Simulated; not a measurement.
# GeH2F (doublet): wB97M-V, B2PLYP, RPA-PBE over vertical spin and charge gaps and displaced geometries, cc-pVDZ

Aim: run GeH2F (doublet) with these functionals over vertical spin and charge gaps and displaced geometries, and hold them against the top wave-function level at the same points.

The runs use an electronic-structure code, Gaussian basis; cc-pVDZ, all electrons in the functionals, frozen cores in the correlation of double hybrids and RPA.

Plan: wB97M-V, B2PLYP, RPA-PBE, at charge 0, doublet; charge 0, quartet; charge 1, singlet; charge 1, triplet; displaced geometry v1; displaced geometry v2.

30 further runs of the same task are left out: 16 for a known fault of the program, 5 that didn't finish, 9 set aside as unsound or not needed.

### Step 1. What is computed

The geometry is a PBE0/def2-TZVP stationary point (not a proven minimum). No spin-orbit coupling is included. The filled d shell of Ge may be among the frozen orbitals whatever the setting's name suggests; the logs give the count.

4 atoms, charge 0, spin multiplicity 2.

Atoms are counted from 1 here; the program's logs count them from 0.

Bond lengths: Ge1–F2 1.745 Å, Ge1–H3 1.549 Å, Ge1–H4 1.549 Å. Angles: F2–Ge1–H3 105.4°, F2–Ge1–H4 105.4°, H3–Ge1–H4 113.3°.

No dispersion term is added; wB97M-V holds VV10 nonlocal correlation.

The geometry shown and the zero of energy belong to the point charge 0, doublet. The yardstick, UCCSDT(Q), and other wave-function levels (R restricted, U unrestricted, valence and pair active spaces) come from earlier runs.

### Step 2. wB97M-V, charge 0, doublet

in.yaml

```yaml
crystal:
  periodic: [false, false, false]
  atoms:
    - {symbol: Ge, position_ang: [-0.034065, 0.000000, 0.343866]}
    - {symbol: F, position_ang: [0.057140, -0.000001, -1.399029]}
    - {symbol: H, position_ang: [0.688990, -1.294147, 0.794154]}
    - {symbol: H, position_ang: [0.688989, 1.294148, 0.794153]}
basis:
  gaussian: {orbitals: cc-pVDZ}
magnetization: {spin_polarized: true, initial_magnetization: 1}
hamiltonian: {xc: {name: wB97M-V}}
output: {forces: true, orbitals: {seedname: orbitals}}
```

On the command line:

```sh
> dft run in.yaml --threads 1 --pin off --events-out ev --progress --plain --max-ram 2393MiB
```

Output, cut to the lines that bear on the results:

```text
Functional definition: wB97M-V
  name "wB97M-V"
  cite "Mardirossian & Head-Gordon, J. Chem. Phys. 144, 214110 (2016) doi:10.1063/1.4952647"
  cite "Becke, J. Chem. Phys. 107, 8554 (1997) doi:10.1063/1.475007"
  cite "Vydrov & Van Voorhis, J. Chem. Phys. 133, 244103 (2010) doi:10.1063/1.3521275"
  # Of w^i u^j: cxij and so on, Table III.
[...]
  gx(w, u) = 1 - cx + cx01*u + cx10*w
  gss(w, u) = css00 + css04*u^4 + css10*w + css20*w^2 + css43*w^4*u^3
  gos(w, u) = cos00 + cos10*w + (cos20 + cos21*u)*w^2 + (cos60 + cos61*u)*w^6
[...]
      + integral(e_c_pw_mod_opposite_spin*gos(b97_w_opposite, b97_u_opposite)) + vv10(b, c)
543 factors; integrals over basis functions are off by at most 9.2e-4 eV
144 factors; integrals over basis functions are off by at most 3.9e-6 eV
[...]
mean field -59262.21670542 eV, -2177.8462945510 hartree, gradient 6.7e-5 eV, S^2 0.751375; 0 other end points of the search recorded, 0 dependent functions left out
[...]
reference -59262.21673665 eV, -2177.8462956985 hartree; 22, 21 occupied and 29, 30 virtual orbitals, 543 factors
Total energy: -59262.21673665 eV, -2177.8462956985 hartree
Atom 0 at    -0.034065     0.000000     0.343866 Å, force    -0.050232     0.000000     0.536625 eV/Å
Atom 1 at     0.057140    -0.000001    -1.399029 Å, force     0.022931    -0.000000    -0.570316 eV/Å
Atom 2 at     0.688990    -1.294147     0.794154 Å, force     0.013650     0.019303     0.016846 eV/Å
Atom 3 at     0.688989     1.294148     0.794153 Å, force     0.013650    -0.019303     0.016846 eV/Å
Dipole moment:    -0.034090     0.000000     0.424081 e Å
```

Run time: 8.5 s. Hardware: 1 thread of Arm Neoverse V2, shared host.

From the report: ⟨S²⟩ of the determinant 0.751 (pure doublet: 0.75).

### Step 3. wB97M-V, charge 0, quartet

Edit in.yaml of step 2 so:

```diff
@@ -9,3 +9,3 @@
   gaussian: {orbitals: cc-pVDZ}
-magnetization: {spin_polarized: true, initial_magnetization: 1}
+magnetization: {spin_polarized: true, initial_magnetization: 3}
 hamiltonian: {xc: {name: wB97M-V}}
```

Same command.

Output, cut to the lines that bear on the results:

```text
Functional definition: wB97M-V
  name "wB97M-V"
  cite "Mardirossian & Head-Gordon, J. Chem. Phys. 144, 214110 (2016) doi:10.1063/1.4952647"
  cite "Becke, J. Chem. Phys. 107, 8554 (1997) doi:10.1063/1.475007"
  cite "Vydrov & Van Voorhis, J. Chem. Phys. 133, 244103 (2010) doi:10.1063/1.3521275"
  # Of w^i u^j: cxij and so on, Table III.
[...]
  gx(w, u) = 1 - cx + cx01*u + cx10*w
  gss(w, u) = css00 + css04*u^4 + css10*w + css20*w^2 + css43*w^4*u^3
  gos(w, u) = cos00 + cos10*w + (cos20 + cos21*u)*w^2 + (cos60 + cos61*u)*w^6
[...]
      + integral(e_c_pw_mod_opposite_spin*gos(b97_w_opposite, b97_u_opposite)) + vv10(b, c)
543 factors; integrals over basis functions are off by at most 9.2e-4 eV
144 factors; integrals over basis functions are off by at most 3.9e-6 eV
[...]
mean field -59254.65870759 eV, -2177.5685432539 hartree, gradient 3.2e-5 eV, S^2 3.759545; 4 other end points of the search recorded, 0 dependent functions left out
[...]
reference -59254.65873945 eV, -2177.5685444245 hartree; 23, 20 occupied and 28, 31 virtual orbitals, 543 factors
Total energy: -59254.65873945 eV, -2177.5685444245 hartree
Atom 0 at    -0.034065     0.000000     0.343866 Å, force    -2.891929     0.000001     3.823020 eV/Å
Atom 1 at     0.057140    -0.000001    -1.399029 Å, force     0.632926    -0.000002    -4.238873 eV/Å
Atom 2 at     0.688990    -1.294147     0.794154 Å, force     1.129502    -0.523616     0.207927 eV/Å
Atom 3 at     0.688989     1.294148     0.794153 Å, force     1.129501     0.523617     0.207926 eV/Å
Dipole moment:     0.229374     0.000000     0.270342 e Å
```

Wall time 12 s (1 thread of Arm Neoverse V2, shared host).

From the report: ⟨S²⟩ of the determinant 3.760 (pure quartet: 3.75).

From charge 0, doublet: +7.558 eV.

### Step 4. wB97M-V, charge 1, singlet

Edit in.yaml of step 3 so:

```diff
@@ -9,3 +9,3 @@
   gaussian: {orbitals: cc-pVDZ}
-magnetization: {spin_polarized: true, initial_magnetization: 3}
+total_charge: 1
 hamiltonian: {xc: {name: wB97M-V}}
```

Launched as before.

Output, cut to the lines that bear on the results:

```text
Functional definition: wB97M-V
  name "wB97M-V"
  cite "Mardirossian & Head-Gordon, J. Chem. Phys. 144, 214110 (2016) doi:10.1063/1.4952647"
  cite "Becke, J. Chem. Phys. 107, 8554 (1997) doi:10.1063/1.475007"
  cite "Vydrov & Van Voorhis, J. Chem. Phys. 133, 244103 (2010) doi:10.1063/1.3521275"
  # Of w^i u^j: cxij and so on, Table III.
[...]
  gx(w, u) = 1 - cx + cx01*u + cx10*w
  gss(w, u) = css00 + css04*u^4 + css10*w + css20*w^2 + css43*w^4*u^3
  gos(w, u) = cos00 + cos10*w + (cos20 + cos21*u)*w^2 + (cos60 + cos61*u)*w^6
[...]
      + integral(e_c_pw_mod_opposite_spin*gos(b97_w_opposite, b97_u_opposite)) + vv10(b, c)
542 factors; integrals over basis functions are off by at most 9.2e-4 eV
144 factors; integrals over basis functions are off by at most 3.9e-6 eV
[...]
mean field -59253.07915189 eV, -2177.5104956523 hartree, gradient 5.4e-5 eV, S^2 0.000000; 0 other end points of the search recorded, 0 dependent functions left out
[...]
reference -59253.07918384 eV, -2177.5104968264 hartree; 21, 21 occupied and 30, 30 virtual orbitals, 542 factors
Total energy: -59253.07918384 eV, -2177.5104968264 hartree
Atom 0 at    -0.034065     0.000000     0.343866 Å, force     3.231214     0.000001    -1.669342 eV/Å
Atom 1 at     0.057140    -0.000001    -1.399029 Å, force    -0.859934     0.000000     1.228135 eV/Å
Atom 2 at     0.688990    -1.294147     0.794154 Å, force    -1.185640    -0.364149     0.220603 eV/Å
Atom 3 at     0.688989     1.294148     0.794153 Å, force    -1.185640     0.364149     0.220603 eV/Å
Dipole moment:    -0.139997     0.000000     0.790593 e Å
```

Wall time 4.8 s (1 thread of Arm Neoverse V2, shared host).

From charge 0, doublet: +9.138 eV.

### Step 5. wB97M-V, charge 1, triplet

Edit in.yaml of step 4 so:

```diff
@@ -10,3 +10,4 @@
 total_charge: 1
+magnetization: {spin_polarized: true, initial_magnetization: 2}
 hamiltonian: {xc: {name: wB97M-V}}
-output: {forces: true, orbitals: {seedname: orbitals}}
+output: {orbitals: {seedname: orbitals}}
```

Same command.

Output, cut to the lines that bear on the results:

```text
Functional definition: wB97M-V
  name "wB97M-V"
  cite "Mardirossian & Head-Gordon, J. Chem. Phys. 144, 214110 (2016) doi:10.1063/1.4952647"
  cite "Becke, J. Chem. Phys. 107, 8554 (1997) doi:10.1063/1.475007"
  cite "Vydrov & Van Voorhis, J. Chem. Phys. 133, 244103 (2010) doi:10.1063/1.3521275"
  # Of w^i u^j: cxij and so on, Table III.
[...]
  gx(w, u) = 1 - cx + cx01*u + cx10*w
  gss(w, u) = css00 + css04*u^4 + css10*w + css20*w^2 + css43*w^4*u^3
  gos(w, u) = cos00 + cos10*w + (cos20 + cos21*u)*w^2 + (cos60 + cos61*u)*w^6
[...]
      + integral(e_c_pw_mod_opposite_spin*gos(b97_w_opposite, b97_u_opposite)) + vv10(b, c)
542 factors; integrals over basis functions are off by at most 9.2e-4 eV
144 factors; integrals over basis functions are off by at most 3.9e-6 eV
[...]
mean field -59250.04158002 eV, -2177.3988669452 hartree, gradient 3.5e-5 eV, S^2 2.012455; 0 other end points of the search recorded, 0 dependent functions left out
reference -59250.04161101 eV, -2177.3988680840 hartree; 22, 20 occupied and 29, 31 virtual orbitals, 542 factors
Total energy: -59250.04161101 eV, -2177.3988680840 hartree
```

Wall time 7.5 s (1 thread of Arm Neoverse V2, shared host).

From the report: ⟨S²⟩ of the determinant 2.012 (pure triplet: 2.00).

From charge 0, doublet: +12.175 eV.

### Step 6. wB97M-V, displaced geometry v1

in.yaml

```yaml
crystal:
  periodic: [false, false, false]
  atoms:
    - {symbol: Ge, position_ang: [-0.033804, 0.003022, 0.346965]}
    - {symbol: F, position_ang: [0.056567, -0.013122, -1.407083]}
    - {symbol: H, position_ang: [0.736381, -1.247958, 0.743486]}
    - {symbol: H, position_ang: [0.633604, 1.277523, 0.773288]}
basis:
  gaussian: {orbitals: cc-pVDZ}
magnetization: {spin_polarized: true, initial_magnetization: 1}
hamiltonian: {xc: {name: wB97M-V}}
output: {orbitals: {seedname: orbitals}}
```

Same command.

Output, cut to the lines that bear on the results:

```text
Functional definition: wB97M-V
  name "wB97M-V"
  cite "Mardirossian & Head-Gordon, J. Chem. Phys. 144, 214110 (2016) doi:10.1063/1.4952647"
  cite "Becke, J. Chem. Phys. 107, 8554 (1997) doi:10.1063/1.475007"
  cite "Vydrov & Van Voorhis, J. Chem. Phys. 133, 244103 (2010) doi:10.1063/1.3521275"
  # Of w^i u^j: cxij and so on, Table III.
[...]
  gx(w, u) = 1 - cx + cx01*u + cx10*w
  gss(w, u) = css00 + css04*u^4 + css10*w + css20*w^2 + css43*w^4*u^3
  gos(w, u) = cos00 + cos10*w + (cos20 + cos21*u)*w^2 + (cos60 + cos61*u)*w^6
[...]
      + integral(e_c_pw_mod_opposite_spin*gos(b97_w_opposite, b97_u_opposite)) + vv10(b, c)
543 factors; integrals over basis functions are off by at most 9.4e-4 eV
144 factors; integrals over basis functions are off by at most 3.6e-6 eV
[...]
mean field -59262.19119830 eV, -2177.8453571815 hartree, gradient 7.3e-5 eV, S^2 0.751317; 0 other end points of the search recorded, 0 dependent functions left out
reference -59262.19122942 eV, -2177.8453583254 hartree; 22, 21 occupied and 29, 30 virtual orbitals, 543 factors
Total energy: -59262.19122942 eV, -2177.8453583254 hartree
```

It took 7 s on 1 thread of Arm Neoverse V2, shared host.

From the report: ⟨S²⟩ of the determinant 0.751 (pure doublet: 0.75).

From charge 0, doublet: +0.026 eV.

### Step 7. wB97M-V, displaced geometry v2

in.yaml

```yaml
crystal:
  periodic: [false, false, false]
  atoms:
    - {symbol: Ge, position_ang: [0.000386, -0.000586, 0.341244]}
    - {symbol: F, position_ang: [-0.073283, 0.007787, -1.390057]}
    - {symbol: H, position_ang: [0.635187, -1.318783, 0.794946]}
    - {symbol: H, position_ang: [0.718295, 1.214242, 0.813159]}
basis:
  gaussian: {orbitals: cc-pVDZ}
magnetization: {spin_polarized: true, initial_magnetization: 1}
hamiltonian: {xc: {name: wB97M-V}}
output: {forces: true, orbitals: {seedname: orbitals}}
```

The command is unchanged.

Output, cut to the lines that bear on the results:

```text
Functional definition: wB97M-V
  name "wB97M-V"
  cite "Mardirossian & Head-Gordon, J. Chem. Phys. 144, 214110 (2016) doi:10.1063/1.4952647"
  cite "Becke, J. Chem. Phys. 107, 8554 (1997) doi:10.1063/1.475007"
  cite "Vydrov & Van Voorhis, J. Chem. Phys. 133, 244103 (2010) doi:10.1063/1.3521275"
  # Of w^i u^j: cxij and so on, Table III.
[...]
  gx(w, u) = 1 - cx + cx01*u + cx10*w
  gss(w, u) = css00 + css04*u^4 + css10*w + css20*w^2 + css43*w^4*u^3
  gos(w, u) = cos00 + cos10*w + (cos20 + cos21*u)*w^2 + (cos60 + cos61*u)*w^6
[...]
      + integral(e_c_pw_mod_opposite_spin*gos(b97_w_opposite, b97_u_opposite)) + vv10(b, c)
544 factors; integrals over basis functions are off by at most 9.1e-4 eV
144 factors; integrals over basis functions are off by at most 4.0e-6 eV
[...]
mean field -59262.15298740 eV, -2177.8439529570 hartree, gradient 7.5e-5 eV, S^2 0.751165; 0 other end points of the search recorded, 0 dependent functions left out
[...]
reference -59262.15301868 eV, -2177.8439541065 hartree; 22, 21 occupied and 29, 30 virtual orbitals, 544 factors
Total energy: -59262.15301868 eV, -2177.8439541065 hartree
Atom 0 at     0.000386    -0.000586     0.341244 Å, force    -0.989265    -0.705752     0.812763 eV/Å
Atom 1 at    -0.073283     0.007787    -1.390057 Å, force     0.140367     0.024380    -0.925031 eV/Å
Atom 2 at     0.635187    -1.318783     0.794946 Å, force     0.209355    -0.177683    -0.060771 eV/Å
Atom 3 at     0.718295     1.214242     0.813159 Å, force     0.639543     0.859056     0.173039 eV/Å
Dipole moment:     0.044870     0.012110     0.400424 e Å
```

It took 8.5 s on 1 thread of Arm Neoverse V2, shared host.

From the report: ⟨S²⟩ of the determinant 0.751 (pure doublet: 0.75).

From charge 0, doublet: +0.064 eV.

### Step 8. B2PLYP, charge 0, doublet

in.yaml

```yaml
crystal:
  periodic: [false, false, false]
  atoms:
    - {symbol: Ge, position_ang: [-0.034065, 0.000000, 0.343866]}
    - {symbol: F, position_ang: [0.057140, -0.000001, -1.399029]}
    - {symbol: H, position_ang: [0.688990, -1.294147, 0.794154]}
    - {symbol: H, position_ang: [0.688989, 1.294148, 0.794153]}
basis:
  gaussian: {orbitals: cc-pVDZ}
magnetization: {spin_polarized: true, initial_magnetization: 1}
hamiltonian: {xc: {name: B2PLYP}}
correlation: {electrons: outside_noble_gas}
```

The command is unchanged.

Output, cut to the lines that bear on the results:

```text
Functional definition: B2PLYP
  name "B2PLYP"
  cite "Grimme, J. Chem. Phys. 124, 034108 (2006) doi:10.1063/1.2148954"
  cite "Becke, Phys. Rev. A 38, 3098 (1988) doi:10.1103/PhysRevA.38.3098"
  cite "Lee, Yang & Parr, Phys. Rev. B 37, 785 (1988) doi:10.1103/PhysRevB.37.785"
[...]
543 factors; integrals over basis functions are off by at most 9.2e-4 eV
[...]
mean field -59250.41885590 eV, -2177.4127315779 hartree, gradient 5.1e-6 eV, S^2 0.752351; 0 other end points of the search recorded, 0 dependent functions left out
15 core orbitals not correlated: weight in the atoms' cores, before any rotation towards them, 0.941 or more for the frozen orbitals, at most 0.058 for the correlated occupied ones
reference -59250.41897532 eV, -2177.4127359667 hartree; 7, 6 occupied and 29, 30 virtual orbitals, 543 factors
second order -9.00417394 eV of doubles, -0.00000000 eV of singles
Total energy: -59252.85010229 eV, -2177.5020782348 hartree
```

Wall time 1.8 s (1 thread of Arm Neoverse V2, shared host).

From the report: ⟨S²⟩ of the determinant 0.752 (pure doublet: 0.75).

### Step 9. B2PLYP, charge 0, quartet

Edit in.yaml of step 8 so:

```diff
@@ -9,3 +9,3 @@
   gaussian: {orbitals: cc-pVDZ}
-magnetization: {spin_polarized: true, initial_magnetization: 1}
+magnetization: {spin_polarized: true, initial_magnetization: 3}
 hamiltonian: {xc: {name: B2PLYP}}
```

Launched as before.

Output, cut to the lines that bear on the results:

```text
Functional definition: B2PLYP
  name "B2PLYP"
  cite "Grimme, J. Chem. Phys. 124, 034108 (2006) doi:10.1063/1.2148954"
  cite "Becke, Phys. Rev. A 38, 3098 (1988) doi:10.1103/PhysRevA.38.3098"
  cite "Lee, Yang & Parr, Phys. Rev. B 37, 785 (1988) doi:10.1103/PhysRevB.37.785"
[...]
543 factors; integrals over basis functions are off by at most 9.2e-4 eV
[...]
mean field -59242.77143997 eV, -2177.1316942261 hartree, gradient 5.0e-6 eV, S^2 3.768148; 4 other end points of the search recorded, 0 dependent functions left out
15 core orbitals not correlated: weight in the atoms' cores, before any rotation towards them, 0.893 or more for the frozen orbitals, at most 0.109 for the correlated occupied ones
reference -59242.77156352 eV, -2177.1316987667 hartree; 8, 5 occupied and 28, 31 virtual orbitals, 543 factors
second order -9.66579137 eV of doubles, -0.00000000 eV of singles
Total energy: -59245.38132719 eV, -2177.2276058125 hartree
```

Wall time 3.2 s (1 thread of Arm Neoverse V2, shared host).

From the report: ⟨S²⟩ of the determinant 3.768 (pure quartet: 3.75).

From charge 0, doublet: +7.469 eV.

### Step 10. B2PLYP, charge 1, singlet

Edit in.yaml of step 9 so:

```diff
@@ -9,3 +9,3 @@
   gaussian: {orbitals: cc-pVDZ}
-magnetization: {spin_polarized: true, initial_magnetization: 3}
+total_charge: 1
 hamiltonian: {xc: {name: B2PLYP}}
```

Launched as before.

Output, cut to the lines that bear on the results:

```text
Functional definition: B2PLYP
  name "B2PLYP"
  cite "Grimme, J. Chem. Phys. 124, 034108 (2006) doi:10.1063/1.2148954"
  cite "Becke, Phys. Rev. A 38, 3098 (1988) doi:10.1103/PhysRevA.38.3098"
  cite "Lee, Yang & Parr, Phys. Rev. B 37, 785 (1988) doi:10.1103/PhysRevB.37.785"
[...]
542 factors; integrals over basis functions are off by at most 9.2e-4 eV
[...]
mean field -59241.23789326 eV, -2177.0753374242 hartree, gradient 1.4e-6 eV, S^2 0.000000; 0 other end points of the search recorded, 0 dependent functions left out
15 core orbitals not correlated: weight in the atoms' cores, before any rotation towards them, 0.976 or more for the frozen orbitals, at most 0.029 for the correlated occupied ones
reference -59241.23800176 eV, -2177.0753414113 hartree; 6, 6 occupied and 30, 30 virtual orbitals, 542 factors
second order -9.39253603 eV of doubles, -0.00000000 eV of singles
Total energy: -59243.77398649 eV, -2177.1685371311 hartree
```

Wall time 1.6 s (1 thread of Arm Neoverse V2, shared host).

From charge 0, doublet: +9.076 eV.

### Step 11. B2PLYP, charge 1, triplet

Edit in.yaml of step 10 so:

```diff
@@ -10,2 +10,3 @@
 total_charge: 1
+magnetization: {spin_polarized: true, initial_magnetization: 2}
 hamiltonian: {xc: {name: B2PLYP}}
```

The command is unchanged.

Output, cut to the lines that bear on the results:

```text
Functional definition: B2PLYP
  name "B2PLYP"
  cite "Grimme, J. Chem. Phys. 124, 034108 (2006) doi:10.1063/1.2148954"
  cite "Becke, Phys. Rev. A 38, 3098 (1988) doi:10.1103/PhysRevA.38.3098"
  cite "Lee, Yang & Parr, Phys. Rev. B 37, 785 (1988) doi:10.1103/PhysRevB.37.785"
[...]
542 factors; integrals over basis functions are off by at most 9.2e-4 eV
[...]
mean field -59238.35901540 eV, -2176.9695406140 hartree, gradient 9.5e-6 eV, S^2 2.024894; 4 other end points of the search recorded, 0 dependent functions left out
15 core orbitals not correlated: weight in the atoms' cores, before any rotation towards them, 0.949 or more for the frozen orbitals, at most 0.052 for the correlated occupied ones
reference -59238.35912624 eV, -2176.9695446873 hartree; 7, 5 occupied and 29, 31 virtual orbitals, 542 factors
second order -9.20352375 eV of doubles, -0.00000000 eV of singles
Total energy: -59240.84407765 eV, -2177.0608649673 hartree
```

Wall time 3.7 s (1 thread of Arm Neoverse V2, shared host).

From the report: ⟨S²⟩ of the determinant 2.025 (pure triplet: 2.00).

From charge 0, doublet: +12.006 eV.

### Step 12. B2PLYP, displaced geometry v1

in.yaml

```yaml
crystal:
  periodic: [false, false, false]
  atoms:
    - {symbol: Ge, position_ang: [-0.033804, 0.003022, 0.346965]}
    - {symbol: F, position_ang: [0.056567, -0.013122, -1.407083]}
    - {symbol: H, position_ang: [0.736381, -1.247958, 0.743486]}
    - {symbol: H, position_ang: [0.633604, 1.277523, 0.773288]}
basis:
  gaussian: {orbitals: cc-pVDZ}
magnetization: {spin_polarized: true, initial_magnetization: 1}
hamiltonian: {xc: {name: B2PLYP}}
correlation: {electrons: outside_noble_gas}
```

Launched as before.

Output, cut to the lines that bear on the results:

```text
Functional definition: B2PLYP
  name "B2PLYP"
  cite "Grimme, J. Chem. Phys. 124, 034108 (2006) doi:10.1063/1.2148954"
  cite "Becke, Phys. Rev. A 38, 3098 (1988) doi:10.1103/PhysRevA.38.3098"
  cite "Lee, Yang & Parr, Phys. Rev. B 37, 785 (1988) doi:10.1103/PhysRevB.37.785"
[...]
543 factors; integrals over basis functions are off by at most 9.4e-4 eV
[...]
mean field -59250.39060143 eV, -2177.4116932454 hartree, gradient 4.6e-6 eV, S^2 0.752182; 0 other end points of the search recorded, 0 dependent functions left out
15 core orbitals not correlated: weight in the atoms' cores, before any rotation towards them, 0.948 or more for the frozen orbitals, at most 0.052 for the correlated occupied ones
reference -59250.39072020 eV, -2177.4116976101 hartree; 7, 6 occupied and 29, 30 virtual orbitals, 543 factors
second order -8.99151508 eV of doubles, -0.00000000 eV of singles
Total energy: -59252.81842927 eV, -2177.5009142730 hartree
```

It took 1.8 s on 1 thread of Arm Neoverse V2, shared host.

From the report: ⟨S²⟩ of the determinant 0.752 (pure doublet: 0.75).

From charge 0, doublet: +0.032 eV.

(Part 1 of 2 ends here.)
